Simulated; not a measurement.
# AlGeH₄NO: one molecule under many settings, part 2 of 2

Gaussian basis; the settings change from run to run. Earlier steps stand in the parts before.

### 7 B2PLYP/6-31G*

This run has charge +1, multiplicity 2, density fitting with cc-pVTZ-jkfit, high accuracy.

in.yaml

```yaml
crystal:
  periodic: [false, false, false]
  atoms:
    - {symbol: N, position_ang: [-0.813823, 1.982214, -0.419702]}
    - {symbol: Al, position_ang: [-0.130828, 0.407182, -0.067008]}
    - {symbol: O, position_ang: [1.100682, -0.259858, 0.902314]}
    - {symbol: Ge, position_ang: [0.457736, -1.830309, 0.101229]}
    - {symbol: H, position_ang: [-0.498559, 2.848303, -0.012389]}
    - {symbol: H, position_ang: [-1.575235, 2.145554, -1.057341]}
    - {symbol: H, position_ang: [1.588085, -2.531762, -0.683922]}
    - {symbol: H, position_ang: [-0.035857, -2.818526, 1.181018]}
basis:
  gaussian: {orbitals: "6-31G*", fitting: {mean_field: cc-pVTZ-jkfit}}
total_charge: 1
magnetization: {spin_polarized: true, initial_magnetization: 1}
hamiltonian: {xc: {name: B2PLYP}}
accuracy: high
output: {forces: true}
```

The run is started by

```console
> dft run in.yaml --threads 2 --pin off --events-out ev --progress --plain --max-ram 4352MiB
```

Standard output (excerpt; [...] marks lines left out):

```text
Functional definition: B2PLYP
  name "B2PLYP"
  cite "Grimme, J. Chem. Phys. 124, 034108 (2006) doi:10.1063/1.2148954"
  cite "Becke, Phys. Rev. A 38, 3098 (1988) doi:10.1103/PhysRevA.38.3098"
  cite "Lee, Yang & Parr, Phys. Rev. B 37, 785 (1988) doi:10.1103/PhysRevB.37.785"
[...]
606 factors; integrals over basis functions are off by at most 1.1e-1 eV
[...]
mean field -66679.64908762 eV, -2450.4319068806 hartree, gradient 2.1e-8 eV, S^2 0.763312; 4 other end points of the search recorded, 0 dependent functions left out
16 core orbitals not correlated: weight in the atoms' cores, before any rotation towards them, 1.000 or more for the frozen orbitals, at most 0.000 for the correlated occupied ones
reference -66679.64911503 eV, -2450.4319078878 hartree; 16, 15 occupied and 60, 61 virtual orbitals, 606 factors
second order -21.42627137 eV of doubles, -0.00000000 eV of singles
[...]
Total energy: -66685.43420830 eV, -2450.6445061442 hartree
Atom 0 at    -0.813823     1.982214    -0.419702 Å, force    -0.041150    -0.966550    -0.184199 eV/Å
Atom 1 at    -0.130828     0.407182    -0.067008 Å, force    -0.758833     3.814368    -0.074501 eV/Å
Atom 2 at     1.100682    -0.259858     0.902314 Å, force    -0.468987    -1.074379    -0.572987 eV/Å
Atom 3 at     0.457736    -1.830309     0.101229 Å, force     2.137755    -2.680779     1.448191 eV/Å
Atom 4 at    -0.498559     2.848303    -0.012389 Å, force     0.222943     0.223152     0.228346 eV/Å
Atom 5 at    -1.575235     2.145554    -1.057341 Å, force    -0.271037     0.097897    -0.220825 eV/Å
Atom 6 at     1.588085    -2.531762    -0.683922 Å, force    -0.282747     0.315687    -0.458777 eV/Å
Atom 7 at    -0.035857    -2.818526     1.181018 Å, force    -0.537943     0.270604    -0.165248 eV/Å
Dipole moment:    -0.557145     0.219894    -0.451057 e Å
```

It took 37 s on 2 threads of Arm Neoverse V1, shared host.

Largest force 3.890 eV/Å, ⟨S²⟩ 0.763.

### 8 RPBE/aug-cc-pVDZ

Options: multiplicity 3, atoms shaken by 0.03 Å, a grid of angular degree 47.

in.yaml

```yaml
crystal:
  periodic: [false, false, false]
  atoms:
    - {symbol: N, position_ang: [-0.834805, 1.976376, -0.410064]}
    - {symbol: Al, position_ang: [-0.125909, 0.371177, -0.050325]}
    - {symbol: O, position_ang: [1.130571, -0.289678, 0.925488]}
    - {symbol: Ge, position_ang: [0.430495, -1.794339, 0.165766]}
    - {symbol: H, position_ang: [-0.513274, 2.869103, 0.027458]}
    - {symbol: H, position_ang: [-1.579088, 2.121107, -1.064381]}
    - {symbol: H, position_ang: [1.563191, -2.529393, -0.670371]}
    - {symbol: H, position_ang: [0.030749, -2.839709, 1.206659]}
basis:
  gaussian: {orbitals: aug-cc-pVDZ, final_grid: {core_spheres: 20, valence_spheres: 16, degree: 47}}
magnetization: {spin_polarized: true, initial_magnetization: 2}
hamiltonian: {xc: {name: RPBE}}
```

The command is unchanged.

Standard output:

```text
Functional definition: RPBE
  name "RPBE"
  cite "Hammer, Hansen & Nørskov, Phys. Rev. B 59, 7413 (1999) doi:10.1103/PhysRevB.59.7413"
  cite "Perdew, Burke & Ernzerhof, Phys. Rev. Lett. 77, 3865 (1996) doi:10.1103/PhysRevLett.77.3865"
  parameter kappa = 0.804
  parameter beta = 0.06672455060314922
  exchange = rpbe_x(kappa = kappa, mu = beta*pi^2/3)
  correlation = pbe_c(beta = beta)
1422 factors; their error is unknown
mean field evaluation 1: about -66691.8232 eV, gradient 7.0e1 eV
mean field evaluation 2: about -66509.1001 eV, gradient 1.7e2 eV
mean field evaluation 4: about -66701.2826 eV, gradient 4.9e1 eV
mean field evaluation 8: about -66711.7750 eV, gradient 1.3e0 eV
mean field evaluation 16: about -66711.7333 eV, gradient 3.2e-3 eV
mean field evaluation 32: about -66710.5026 eV, gradient 1.1e1 eV
mean field -66711.73333041 eV, -2451.6109810555 hartree, gradient 1.6e-5 eV, S^2 2.006879; 6 other end points of the search recorded, 0 dependent functions left out
reference -66711.73342343 eV, -2451.6109844740 hartree; 33, 31 occupied and 112, 114 virtual orbitals, 1422 factors
Total energy: -66711.73342343 eV, -2451.6109844740 hartree
```

Wall time 21 s (2 threads of Arm Neoverse V1, shared host).

⟨S²⟩ 2.007.

### 9 PBEsol/def2-TZVP

Set apart from the defaults: atoms shaken by 0.03 Å, high accuracy.

in.yaml

```yaml
crystal:
  periodic: [false, false, false]
  atoms:
    - {symbol: N, position_ang: [-0.776665, 1.975025, -0.447952]}
    - {symbol: Al, position_ang: [-0.167662, 0.419213, -0.084786]}
    - {symbol: O, position_ang: [1.041043, -0.289809, 0.895753]}
    - {symbol: Ge, position_ang: [0.427011, -1.818906, 0.104824]}
    - {symbol: H, position_ang: [-0.495709, 2.793109, -0.024687]}
    - {symbol: H, position_ang: [-1.598776, 2.164424, -1.063329]}
    - {symbol: H, position_ang: [1.603809, -2.494222, -0.651016]}
    - {symbol: H, position_ang: [0.003662, -2.844646, 1.191604]}
basis:
  gaussian: {orbitals: def2-TZVP}
hamiltonian: {xc: {name: PBEsol}}
accuracy: high
output: {forces: true}
```

Same command.

Standard output (excerpt; [...] marks lines left out):

```text
Functional definition: PBEsol
  name "PBEsol"
  cite "Perdew et al., Phys. Rev. Lett. 100, 136406 (2008) doi:10.1103/PhysRevLett.100.136406"
  cite "Perdew, Burke & Ernzerhof, Phys. Rev. Lett. 77, 3865 (1996) doi:10.1103/PhysRevLett.77.3865"
  parent pbesol
[...]
2972 factors; integrals over basis functions are off by at most 1.3e-8 eV
[...]
mean field -66637.71368818 eV, -2448.8908093758 hartree, gradient 4.5e-8 eV, S^2 0.000000; 0 other end points of the search recorded, 0 dependent functions left out
[...]
reference -66637.71369233 eV, -2448.8908095283 hartree; 32, 32 occupied and 139, 139 virtual orbitals, 2972 factors
Total energy: -66637.71369233 eV, -2448.8908095283 hartree
Atom 0 at    -0.776665     1.975025    -0.447952 Å, force    -2.206402    -0.865965    -2.082583 eV/Å
Atom 1 at    -0.167662     0.419213    -0.084786 Å, force     0.292312    -1.322417     0.115000 eV/Å
Atom 2 at     1.041043    -0.289809     0.895753 Å, force     0.503208     0.888832     0.593836 eV/Å
Atom 3 at     0.427011    -1.818906     0.104824 Å, force    -0.214202    -0.838735    -0.387832 eV/Å
Atom 4 at    -0.495709     2.793109    -0.024687 Å, force     0.883510     2.466813     1.264495 eV/Å
Atom 5 at    -1.598776     2.164424    -1.063329 Å, force     0.848295    -0.279893     0.581890 eV/Å
Atom 6 at     1.603809    -2.494222    -0.651016 Å, force     0.016264    -0.040134    -0.114012 eV/Å
Atom 7 at     0.003662    -2.844646     1.191604 Å, force    -0.122985    -0.008500     0.029205 eV/Å
Dipole moment:    -0.441309     0.492267    -0.272541 e Å
```

Wall time 16 s (2 threads of Arm Neoverse V1, shared host); peak memory 0.62 GiB.

Largest force 3.155 eV/Å, dipole 3.43 D.

### 10 CAM-B3LYP/def2-mTZVPP

Options: unrestricted orbitals.

in.yaml

```yaml
crystal:
  periodic: [false, false, false]
  atoms:
    - {symbol: N, position_ang: [-0.813823, 1.982214, -0.419702]}
    - {symbol: Al, position_ang: [-0.130828, 0.407182, -0.067008]}
    - {symbol: O, position_ang: [1.100682, -0.259858, 0.902314]}
    - {symbol: Ge, position_ang: [0.457736, -1.830309, 0.101229]}
    - {symbol: H, position_ang: [-0.498559, 2.848303, -0.012389]}
    - {symbol: H, position_ang: [-1.575235, 2.145554, -1.057341]}
    - {symbol: H, position_ang: [1.588085, -2.531762, -0.683922]}
    - {symbol: H, position_ang: [-0.035857, -2.818526, 1.181018]}
basis:
  gaussian: {orbitals: def2-mTZVPP}
magnetization: {spin_polarized: true, initial_magnetization: 0}
hamiltonian: {xc: {name: CAM-B3LYP}}
output: {forces: true}
```

Launched as before.

Standard output (excerpt; [...] marks lines left out):

```text
Functional definition: CAM-B3LYP
  name "CAM-B3LYP"
  cite "Yanai, Tew & Handy, Chem. Phys. Lett. 393, 51 (2004) doi:10.1016/j.cplett.2004.06.011"
  cite "Iikura, Tsuneda, Yanai & Hirao, J. Chem. Phys. 115, 3540 (2001) doi:10.1063/1.1383587"
  cite "Becke, Phys. Rev. A 38, 3098 (1988) doi:10.1103/PhysRevA.38.3098"
  cite "Lee, Yang & Parr, Phys. Rev. B 37, 785 (1988) doi:10.1103/PhysRevB.37.785"
  cite "Vosko, Wilk & Nusair, Can. J. Phys. 58, 1200 (1980) doi:10.1139/p80-159"
[...]
  # Exact exchange under (alpha + beta erf(omega r))/r, Becke's under what is left of 1/r.
[...]
1157 factors; integrals over basis functions are off by at most 9.7e-4 eV
358 factors; integrals over basis functions are off by at most 1.0e-5 eV
[...]
mean field -66722.30385016 eV, -2451.9994404915 hartree, gradient 2.9e-5 eV, S^2 0.000000; 0 other end points of the search recorded, 0 dependent functions left out
[...]
reference -66722.30397225 eV, -2451.9994449781 hartree; 32, 32 occupied and 94, 94 virtual orbitals, 1157 factors
Total energy: -66722.30397225 eV, -2451.9994449781 hartree
Atom 0 at    -0.813823     1.982214    -0.419702 Å, force    -0.010181    -0.013153    -0.010763 eV/Å
Atom 1 at    -0.130828     0.407182    -0.067008 Å, force     0.031748    -0.024989     0.023074 eV/Å
Atom 2 at     1.100682    -0.259858     0.902314 Å, force     0.056919     0.114642     0.067772 eV/Å
Atom 3 at     0.457736    -1.830309     0.101229 Å, force     0.023783    -0.304325    -0.026403 eV/Å
Atom 4 at    -0.498559     2.848303    -0.012389 Å, force     0.005384     0.032518     0.009737 eV/Å
Atom 5 at    -1.575235     2.145554    -1.057341 Å, force    -0.034577     0.027759    -0.025815 eV/Å
Atom 6 at     1.588085    -2.531762    -0.683922 Å, force    -0.115720     0.069859     0.071740 eV/Å
Atom 7 at    -0.035857    -2.818526     1.181018 Å, force     0.042643     0.097688    -0.109341 eV/Å
Dipole moment:    -0.469687     0.342345    -0.356147 e Å
```

It took 7 s on 2 threads of Arm Neoverse V1, shared host; peak memory 0.46 GiB.

Largest force 0.306 eV/Å, dipole 3.27 D, ⟨S²⟩ 0.000.

### 11 The runs in one table

| level | charge | multiplicity | geometry | functions | energy (eV) | time |
| --- | --- | --- | --- | --- | --- | --- |
| B97/x2c-TZVPPall | 0 | 1 | shaken | 208 | -67319.155 | 14 s |
| wPBEh/pcseg-2 | 0 | 1 | relaxed | 193 | -66708.177 | 46 s |
| revPBE0/ANO-RCC-VTZP | 0 | 1 | shaken | 193 | -67318.945 | 2 min |
| BLYP/aug-cc-pVTZ | 0 | 1 | relaxed | 293 | -67202.631 | 8.5 s |
| r2SCANh/def2-SVP | 0 | 1 | shaken | 98 | -66703.453 | 2.2 s |
| B2PLYP/6-31G* | 1 | 2 | relaxed | 92 | -66685.434 | 37 s |
| RPBE/aug-cc-pVDZ | 0 | 3 | shaken | 145 | -66711.733 | 21 s |
| PBEsol/def2-TZVP | 0 | 1 | shaken | 171 | -66637.714 | 16 s |
| CAM-B3LYP/def2-mTZVPP | 0 | 1 | relaxed | 126 | -66722.304 | 7 s |

### 12 What came out

This closing draws on all 2 parts.

| quantity | value |
| --- | --- |
| runs | 9 |
| quickest | r2SCANh/def2-SVP, 2.2 s |
| slowest | revPBE0/ANO-RCC-VTZP, 2 min |
| spread of total energies, same state and geometry | 494.5 eV |
| dipole, same state and geometry | 3.15 to 3.27 D |

Run time spans a factor of 56, from r2SCANh/def2-SVP to revPBE0/ANO-RCC-VTZP. The jobs differ in tasks and options as well as level. The totals spread over 494 eV; they can't be compared across methods or bases. Some of these runs are scalar-relativistic and others not, which shifts the totals of all-electron atoms past neon by eV; core potentials, where a basis has them, take the core out of the total altogether. At the PBE0-D4/def2-TZVP geometry and in the same state, runs without warnings or point charges leave forces up to 0.31 eV/Å (CAM-B3LYP/def2-mTZVPP), against 12.2 eV/Å where the atoms were moved.
